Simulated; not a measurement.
# SiO2: Cu on a Si site

Aim: put Cu on a Si site into a supercell of SiO2, relax it, and see where its spin, its levels and any extra charge sit.

Method: DFT PBE, scalar-relativistic, plane waves, PAW.

## Step 1: The structure to begin with

It takes space group P4_12_12 (No. 92, tetragonal). Conventional cell: a = 4.982 Å, b = 4.982 Å, c = 6.963 Å, α = 90.00°, β = 90.00°, γ = 90.00°. Si (site symmetry 2) is surrounded by 4 O at 1.60 to 1.61 Å. O (site symmetry 1) is surrounded by 2 Si at 1.60 to 1.61 Å.

As a file:

```cif
data_structure
_symmetry_space_group_name_H-M 'P4_12_12'
_symmetry_Int_Tables_number 92
_cell_length_a 4.9820
_cell_length_b 4.9820
_cell_length_c 6.9630
_cell_angle_alpha 90.000
_cell_angle_beta 90.000
_cell_angle_gamma 90.000
_cell_volume 172.82
loop_
_atom_site_label
_atom_site_type_symbol
_atom_site_symmetry_multiplicity
_atom_site_Wyckoff_symbol
_atom_site_fract_x
_atom_site_fract_y
_atom_site_fract_z
_atom_site_occupancy
Si1 Si 4 a 0.29897 0.29897 0.50000 1
O1 O 8 b 0.23989 0.10347 0.67813 1
```

The runs take a perfect supercell of 48 atoms; the defect goes to fractional position (0.149, 0.149, 0.299).

## Step 2: The perfect supercell

input.yaml reads:

```yaml
crystal:
  lattice:
    - [-4.982, 4.982, 6.963]
    - [4.982, -4.982, 6.963]
    - [4.982, 4.982, -6.963]
  atoms:
    - { symbol: Si, position: [0.149485, 0.149485, 0.29897] }
    - { symbol: Si, position: [0.649485, 0.649485, 0.29897] }
    - { symbol: Si, position: [0.649485, 0.149485, 0.79897] }
    - { symbol: Si, position: [0.149485, 0.649485, 0.79897] }
    - { symbol: Si, position: [0.024485, 0.225515, 0.0] }
    - { symbol: Si, position: [0.524485, 0.725515, 0.0] }
    - { symbol: Si, position: [0.524485, 0.225515, 0.5] }
    - { symbol: Si, position: [0.024485, 0.725515, 0.5] }
    - { symbol: Si, position: [0.600515, 0.100515, 0.20103] }
    - { symbol: Si, position: [0.100515, 0.600515, 0.20103] }
    - { symbol: Si, position: [0.100515, 0.100515, 0.70103] }
    - { symbol: Si, position: [0.600515, 0.600515, 0.70103] }
    - { symbol: Si, position: [0.475515, 0.274485, 0.0] }
    - { symbol: Si, position: [0.975515, 0.774485, 0.0] }
    - { symbol: Si, position: [0.975515, 0.274485, 0.5] }
    - { symbol: Si, position: [0.475515, 0.774485, 0.5] }
    - { symbol: O, position: [0.1408, 0.20901, 0.17168] }
    - { symbol: O, position: [0.6408, 0.70901, 0.17168] }
    - { symbol: O, position: [0.6408, 0.20901, 0.67168] }
    - { symbol: O, position: [0.1408, 0.70901, 0.67168] }
    - { symbol: O, position: [0.08401, 0.41233, 0.06821] }
    - { symbol: O, position: [0.58401, 0.91233, 0.06821] }
    - { symbol: O, position: [0.58401, 0.41233, 0.56821] }
    - { symbol: O, position: [0.08401, 0.91233, 0.56821] }
    - { symbol: O, position: [0.78733, 0.21912, 0.32832] }
    - { symbol: O, position: [0.28733, 0.71912, 0.32832] }
    - { symbol: O, position: [0.28733, 0.21912, 0.82832] }
    - { symbol: O, position: [0.78733, 0.71912, 0.82832] }
    - { symbol: O, position: [0.09412, 0.2658, 0.43179] }
    - { symbol: O, position: [0.59412, 0.7658, 0.43179] }
    - { symbol: O, position: [0.59412, 0.2658, 0.93179] }
    - { symbol: O, position: [0.09412, 0.7658, 0.93179] }
    - { symbol: O, position: [0.4842, 0.15588, 0.06821] }
    - { symbol: O, position: [0.9842, 0.65588, 0.06821] }
    - { symbol: O, position: [0.9842, 0.15588, 0.56821] }
    - { symbol: O, position: [0.4842, 0.65588, 0.56821] }
    - { symbol: O, position: [0.54099, 0.1092, 0.32832] }
    - { symbol: O, position: [0.04099, 0.6092, 0.32832] }
    - { symbol: O, position: [0.04099, 0.1092, 0.82832] }
    - { symbol: O, position: [0.54099, 0.6092, 0.82832] }
    - { symbol: O, position: [0.33767, 0.16599, 0.43179] }
    - { symbol: O, position: [0.83767, 0.66599, 0.43179] }
    - { symbol: O, position: [0.83767, 0.16599, 0.93179] }
    - { symbol: O, position: [0.33767, 0.66599, 0.93179] }
    - { symbol: O, position: [0.53088, 0.46267, 0.17168] }
    - { symbol: O, position: [0.03088, 0.96267, 0.17168] }
    - { symbol: O, position: [0.03088, 0.46267, 0.67168] }
    - { symbol: O, position: [0.53088, 0.96267, 0.67168] }
basis:
  ecutwfc: 420
  fft_grid_basis: typed
kpoints:
  mp_grid: { grid: [2, 2, 2] }
hamiltonian:
  xc: pbe
  pseudopotentials: { kind: paw }
scf:
  occupations: { method: gaussian, width: 0.05 }
output:
  forces: true
  stress: false
  eigenvalues: true
  bader: false
  write_density: true
  volumetric_format: npy
```

Launch:

```console
dft run input.yaml --threads 4 --pin off --max-ram 10240MiB --backend cpu --events-out ev --progress --plain --runs-dir out
```

The program printed, shortened:

```text
Warning: RAYON_NUM_THREADS=4 ignored (pool sized by the plan → 4); use --threads N
[...]
Pseudopotentials: kind: paw
Pseudopotential: Si, paw, valence charge 4, recommended cutoff 420 eV (normal), Si.paw
Pseudopotential: O, paw, valence charge 6, recommended cutoff 420 eV (normal), O.paw
Functional definition: PBE
[...]
Crystal: 48 atoms, lattice volume = 691.296 Å³
Basis set: ecut = 420 eV, 13539 PW (Γ), exchange–correlation on 144×144×144 points (8 copies of the dense FFT grid, shifted against one another)
Bands: 176, of which v1, the nominal top of the filled ones, is band 128 counted from 1 (127 counted from 0)
Symmetry: 32 space group operations
Space group: P41212 (ITA 92), of the structure as read, at distance tolerance 8.8e-5 Å
[...]
SCF iter   6: F=-28384.996529 eV  HF=-28384.996529 eV  |F-HF|=2.26e-8  |Δ(HF+E_count)|=   1.96e-6  Δρ=1.54e-6  dr2=1.29e-8  ethr=3.91e-11  ⟨swp⟩=9.8  Hψ=2735  notcnv=0
[...]
SCF converged after 6 iterations
Free energy (F): -28384.996529 eV
[...]
E sigma→0 (E₀):  -28384.996529 eV
Fermi energy:    4.228281 eV
[...]
--- Forces (eV/Å), atoms counted from 1 ---
  atom   1  Si     0.09944008     0.09944008    -0.00000000
  atom   2  Si     0.09944008     0.09944008    -0.00000000
  atom   3  Si     0.09944008     0.09944008    -0.00000000
  atom   4  Si     0.09944008     0.09944008    -0.00000000
  atom   5  Si    -0.09944008     0.09944008     0.00000000
  atom   6  Si    -0.09944008     0.09944008     0.00000000
  atom   7  Si    -0.09944008     0.09944008     0.00000000
  atom   8  Si    -0.09944008     0.09944008     0.00000000
[...]
--- Band table (eV) ---
[...]
```

It took 2.9 s on 4 threads of AMD EPYC 9R45 (Zen 5), shared host; peak memory 2.5 GiB.

## Step 3: Relaxing the defect cell


input.yaml, as its differences from that of step 2:

```diff
@@ -6,3 +6,3 @@
   atoms:
-    - { symbol: Si, position: [0.149485, 0.149485, 0.29897] }
+    - { symbol: Cu, position: [0.1458018744, 0.1498759064, 0.2943051161], spin: 0.5 }
     - { symbol: Si, position: [0.649485, 0.649485, 0.29897] }
@@ -10,5 +10,5 @@
     - { symbol: Si, position: [0.149485, 0.649485, 0.79897] }
-    - { symbol: Si, position: [0.024485, 0.225515, 0.0] }
+    - { symbol: Si, position: [0.0228742157, 0.2213238694, -0.0003163553] }
     - { symbol: Si, position: [0.524485, 0.725515, 0.0] }
-    - { symbol: Si, position: [0.524485, 0.225515, 0.5] }
+    - { symbol: Si, position: [0.5311815888, 0.2289356987, 0.5092692464] }
     - { symbol: Si, position: [0.024485, 0.725515, 0.5] }
@@ -19,6 +19,6 @@
     - { symbol: Si, position: [0.475515, 0.274485, 0.0] }
-    - { symbol: Si, position: [0.975515, 0.774485, 0.0] }
-    - { symbol: Si, position: [0.975515, 0.274485, 0.5] }
+    - { symbol: Si, position: [0.9769498936, 0.770434417, -0.0115936556] }
+    - { symbol: Si, position: [0.9777356227, 0.2773621622, 0.5021176273] }
     - { symbol: Si, position: [0.475515, 0.774485, 0.5] }
-    - { symbol: O, position: [0.1408, 0.20901, 0.17168] }
+    - { symbol: O, position: [0.1400525135, 0.2076208581, 0.1763086382], spin: 0.5 }
     - { symbol: O, position: [0.6408, 0.70901, 0.17168] }
@@ -34,3 +34,3 @@
     - { symbol: O, position: [0.78733, 0.71912, 0.82832] }
-    - { symbol: O, position: [0.09412, 0.2658, 0.43179] }
+    - { symbol: O, position: [0.0961585227, 0.2622652562, 0.4321926766], spin: 0.5 }
     - { symbol: O, position: [0.59412, 0.7658, 0.43179] }
@@ -46,3 +46,3 @@
     - { symbol: O, position: [0.54099, 0.6092, 0.82832] }
-    - { symbol: O, position: [0.33767, 0.16599, 0.43179] }
+    - { symbol: O, position: [0.3383929002, 0.1669280009, 0.4308787065], spin: 0.5 }
     - { symbol: O, position: [0.83767, 0.66599, 0.43179] }
@@ -51,5 +51,7 @@
     - { symbol: O, position: [0.53088, 0.46267, 0.17168] }
-    - { symbol: O, position: [0.03088, 0.96267, 0.17168] }
+    - { symbol: O, position: [0.0347895107, 0.9671921672, 0.1740597439], spin: 0.5 }
     - { symbol: O, position: [0.03088, 0.46267, 0.67168] }
     - { symbol: O, position: [0.53088, 0.96267, 0.67168] }
+magnetization:
+  spin_polarized: true
 basis:
@@ -67,5 +69,10 @@
   stress: false
-  eigenvalues: true
+  eigenvalues: false
   bader: false
-  write_density: true
+  write_density: false
   volumetric_format: npy
+  populations: true
+relax:
+  adjacent_minimum: "off"
+  max_steps: 25
+  f_tol: 0.05
```

Launch:

```console
dft run input.yaml --threads 4 --pin off --max-ram 10240MiB --backend cpu --events-out ev --progress --plain --runs-dir out
```

The program printed:

```text
settings of this run that can trade accuracy for cost: output.eigenvalues: false. Do not mix this run's numbers with those of runs without the same settings; the input reference describes each key
Warning: RAYON_NUM_THREADS=4 ignored (pool sized by the plan → 4); use --threads N
Engine: dft, x86_64-unknown-linux-gnu
[... 1 set-up line as earlier in the session ...]
Pseudopotential: Cu, paw, valence charge 19, recommended cutoff 420 eV (normal), Cu.paw
[... 3 set-up lines as earlier in the session ...]
  parameter kappa = 0.804
  parameter beta = 0.06672455060314922
  exchange = pbe_x(kappa = kappa, mu = beta*pi^2/3)
  correlation = pbe_c(beta = beta)
Crystal: 48 atoms, lattice volume = 691.296 Å³
Basis set: ecut = 420 eV, 13539 PW (Γ), exchange–correlation on 144×144×144 points (8 copies of the dense FFT grid, shifted against one another)
Bands: 185, of which v1, the nominal top of the filled ones, is band 136 counted from 1 (135 counted from 0)
Symmetry: 1 space group operations
Space group: P1 (ITA 1), of the structure as read, at distance tolerance 8.8e-5 Å
Magnetic group: BNS 1.1 (UNI 1), of the structure as read, at distance tolerance 8.8e-5 Å
k-points: 8
Non-local potential: Cu, projectors of the file, l = 0: 3, l = 1: 2, l = 2: 3, l = 3: 1
Non-local potential: Si, projectors of the file, l = 0: 2, l = 1: 2, l = 2: 2
Non-local potential: O, projectors of the file, l = 0: 2, l = 1: 2, l = 2: 1
PAW form: soft (Blöchl's): semilocal exchange-correlation on the pseudo side does not see the compensation charge
PAW one-centre angular grid: Cu, 590 points (default); XC on 64 Gauss nodes
PAW one-centre angular grid: Si, 110 points (default); XC on 64 Gauss nodes
PAW one-centre angular grid: O, 110 points (default); XC on 64 Gauss nodes
Initial density: superposition of atomic densities (chi_scale 0.1, normalization cell, long waves kept (reshape's long-wave potential 0.42 eV rms))
Starting moments: Σ|m| = 2.5 μB on 5 of 48 sites
Initial wavefunctions: pseudopotential atomic-orbital guess
Functional: x = pbe(κ = 0.804, μ = 0.2195149727645171), c = pbe(β = 0.06672455060314922)
SCF iter   1: F=—  HF=-34388.820185 eV  |F-HF|=—  |Δ(HF+E_count)|=         —  Δρ=7.05e-2 (↑6.07e-2 ↓7.05e-2)  dr2=1.30e2  dr2_m=6.51e-1  M=0.960 μB ∫|m|=1.145 μB  β_m=0.30  ethr=3.10e-3  ⟨swp⟩=6.0  Hψ=12899  notcnv=0  defer=206
preconditioner: auto → Kerker (q_TF=auto, 2.334 Å⁻¹)  [metal: Δε(μ)=0.017 eV  Ē_g=17.926 eV  σ=0.050 eV  W_gap=0.19  n_scr=160 (ndim 8)  ℏωp=22.9 eV  f_vac=0.133  D(μ)=19.78/eV (n_scr^D=136)]
spin=Collinear: Kerker preconditioning applied to the charge; magnetization (m = ρ↑ − ρ↓) channel mixes plain (no charge-response kernel on spin).
SCF iter   2: F=—  HF=-34367.906387 eV  |F-HF|=—  |Δ(HF+E_count)|=    2.09e1  Δρ=4.36e-2 (↑3.37e-2 ↓4.36e-2)  dr2=3.44e1  dr2_m=1.10e0  M=2.079 μB ∫|m|=2.118 μB  β_m=0.30  ethr=3.10e-3  ⟨swp⟩=3.3  Hψ=5876  notcnv=0  defer=658
SCF iter   3: F=—  HF=-34361.396427 eV  |F-HF|=—  |Δ(HF+E_count)|=    6.51e0  Δρ=2.23e-2 (↑2.23e-2 ↓2.03e-2)  dr2=1.29e1  dr2_m=1.03e-1  M=2.348 μB ∫|m|=2.382 μB  β_m=0.30  ethr=3.10e-3  ⟨swp⟩=2.5  Hψ=5702  notcnv=0  defer=682
SCF iter   4: F=—  HF=-34359.788170 eV  |F-HF|=—  |Δ(HF+E_count)|=    1.61e0  Δρ=2.14e-2 (↑1.63e-2 ↓2.14e-2)  dr2=3.44e0  dr2_m=1.14e0  M=2.971 μB ∫|m|=2.996 μB  β_m=1.00  ethr=3.10e-3  ⟨swp⟩=2.0  Hψ=4608  notcnv=0  defer=682
SCF iter   5: F=—  HF=-34359.593906 eV  |F-HF|=—  |Δ(HF+E_count)|=   1.94e-1  Δρ=9.18e-3 (↑8.75e-3 ↓9.18e-3)  dr2=1.91e0  dr2_m=6.61e-3  M=3.000 μB ∫|m|=3.039 μB  β_m=0.30  ethr=1.27e-3  ⟨swp⟩=2.0  Hψ=2884  notcnv=0  defer=682
SCF iter   6: F=—  HF=-34359.664066 eV  |F-HF|=—  |Δ(HF+E_count)|=   7.02e-2  Δρ=3.60e-3 (↑3.22e-3 ↓3.60e-3)  dr2=4.24e-1  dr2_m=2.21e-2  M=3.000 μB ∫|m|=3.044 μB  β_m=0.30  ethr=7.07e-4  ⟨swp⟩=2.4  Hψ=4223  notcnv=0  defer=682
[... 118 lines left out ...]
    - { symbol: O, position: [0.6602401644832212, 0.2071511177899258, 0.6835405341062987] }
    - { symbol: O, position: [0.1459323746209058, 0.722464243171166, 0.6832174623818336] }
    - { symbol: O, position: [0.08909807606117526, 0.4130728595563556, 0.06248693331846833] }
    - { symbol: O, position: [0.5912777017455406, 0.9135024300371071, 0.06528254683376031] }
    - { symbol: O, position: [0.5677279194479232, 0.3968283186277557, 0.5553321201008957] }
    - { symbol: O, position: [0.08041969449754902, 0.9080450572150699, 0.5504299049052704] }
    - { symbol: O, position: [0.7845739732041446, 0.2316998768030093, 0.32934822140883] }
    - { symbol: O, position: [0.285637183092868, 0.7283515719739225, 0.3285409513882984] }
    - { symbol: O, position: [0.2911586374522407, 0.2170808007870674, 0.8188699942424522] }
    - { symbol: O, position: [0.7758656095299485, 0.7038685101897091, 0.8095766788785355] }
    - { symbol: O, position: [0.10358234093203308, 0.31526746909557435, 0.4528604790202194] }
    - { symbol: O, position: [0.5961314503861176, 0.7700789178456976, 0.43408457154364233] }
    - { symbol: O, position: [0.6078993776141048, 0.2685141574642715, 0.9460238650250804] }
    - { symbol: O, position: [0.09452535206455284, 0.7832270656164535, 0.946291392731381] }
    - { symbol: O, position: [0.4749546956630555, 0.15169767140762877, 0.06543829741049739] }
    - { symbol: O, position: [0.9745698160824923, 0.6511392679489212, 0.06394965941559541] }
    - { symbol: O, position: [0.9875434728116117, 0.15846300543726183, 0.5559975672643445] }
    - { symbol: O, position: [0.4701808885150037, 0.6423639569439098, 0.5509257541226884] }
    - { symbol: O, position: [0.5459836570603023, 0.09753306578595033, 0.32944903635806777] }
    - { symbol: O, position: [0.043884143598641526, 0.5999657444465638, 0.3284627467566758] }
    - { symbol: O, position: [0.034521134030331746, 0.10532046545271789, 0.8102061458625281] }
    - { symbol: O, position: [0.5283177524653024, 0.6013853243331563, 0.819260931133313] }
    - { symbol: O, position: [0.3487891383798479, 0.1354170922034027, 0.450398883262281] }
    - { symbol: O, position: [0.8381707637394006, 0.6626104412919195, 0.4330169022550081] }
    - { symbol: O, position: [0.8523133900918373, 0.16364711765240053, 0.9465601474654254] }
    - { symbol: O, position: [0.3385343523572767, 0.6777605744129686, 0.946167239553622] }
    - { symbol: O, position: [0.5256244035825127, 0.4621810577053931, 0.1706272425868911] }
    - { symbol: O, position: [-0.008280959125275433, 0.9577863382213403, 0.16181311238278373] }
    - { symbol: O, position: [0.023638334366508404, 0.47646655075433764, 0.684076415137757] }
    - { symbol: O, position: [0.5380144993266901, 0.9606822884403496, 0.6836543133914987] }
--- Löwdin populations: 48 sites ---
  site symbol       q [e]    m [muB]
     0     Cu     17.4358     0.9225
     1     Si      2.1975    -0.0000
     2     Si      2.2002    -0.0015
     3     Si      2.2003    -0.0015
     4     Si      2.2206    -0.0047
     5     Si      2.1984    -0.0001
     6     Si      2.2260    -0.0050
     7     Si      2.1988    -0.0000
     8     Si      2.1991    -0.0005
     9     Si      2.1994    -0.0006
    10     Si      2.1949    -0.0006
    11     Si      2.1949    -0.0006
    12     Si      2.1984    -0.0001
    13     Si      2.2204    -0.0047
    14     Si      2.2259    -0.0050
    15     Si      2.1989    -0.0000
    16      O      6.7306     0.4738
    17      O      6.7914     0.0001
    18      O      6.7755     0.0465
    19      O      6.7889     0.0007
    20      O      6.7835     0.0234
    21      O      6.7883     0.0009
    22      O      6.7878     0.0097
    23      O      6.7896     0.0007
    24      O      6.7870     0.0094
    25      O      6.7873     0.0007
    26      O      6.7899     0.0008
    27      O      6.7843     0.0258
    28      O      6.7469     0.4376
    29      O      6.7914     0.0001
    30      O      6.7896     0.0003
    31      O      6.7843     0.0096
    32      O      6.7884     0.0009
    33      O      6.7840     0.0225
    34      O      6.7878     0.0097
    35      O      6.7896     0.0007
    36      O      6.7871     0.0096
    37      O      6.7873     0.0007
    38      O      6.7844     0.0251
    39      O      6.7898     0.0008
    40      O      6.7464     0.4383
    41      O      6.7914     0.0001
    42      O      6.7843     0.0095
    43      O      6.7895     0.0003
    44      O      6.7913     0.0001
    45      O      6.7309     0.4733
    46      O      6.7752     0.0469
    47      O      6.7889     0.0007
  spilling = 0.012908 (of n_electrons = 271.000000)
settings of this run that can trade accuracy for cost: output.eigenvalues: false. Do not mix this run's numbers with those of runs without the same settings; the input reference describes each key
```

Run time: 83 s. Hardware: 4 threads of AMD EPYC 9R45 (Zen 5), shared host; peak memory 3.7 GiB.

```
step  energy from step 1 (eV)  largest force component (eV/Å)
   1                    0.000                          10.091
   2                   -2.679                           4.751
   3                   -4.306                           1.844
   4                   -4.631                           0.360
   5                   -4.657                           0.056
   6                   -4.660                           0.036
```

[end of part 1 of 3]
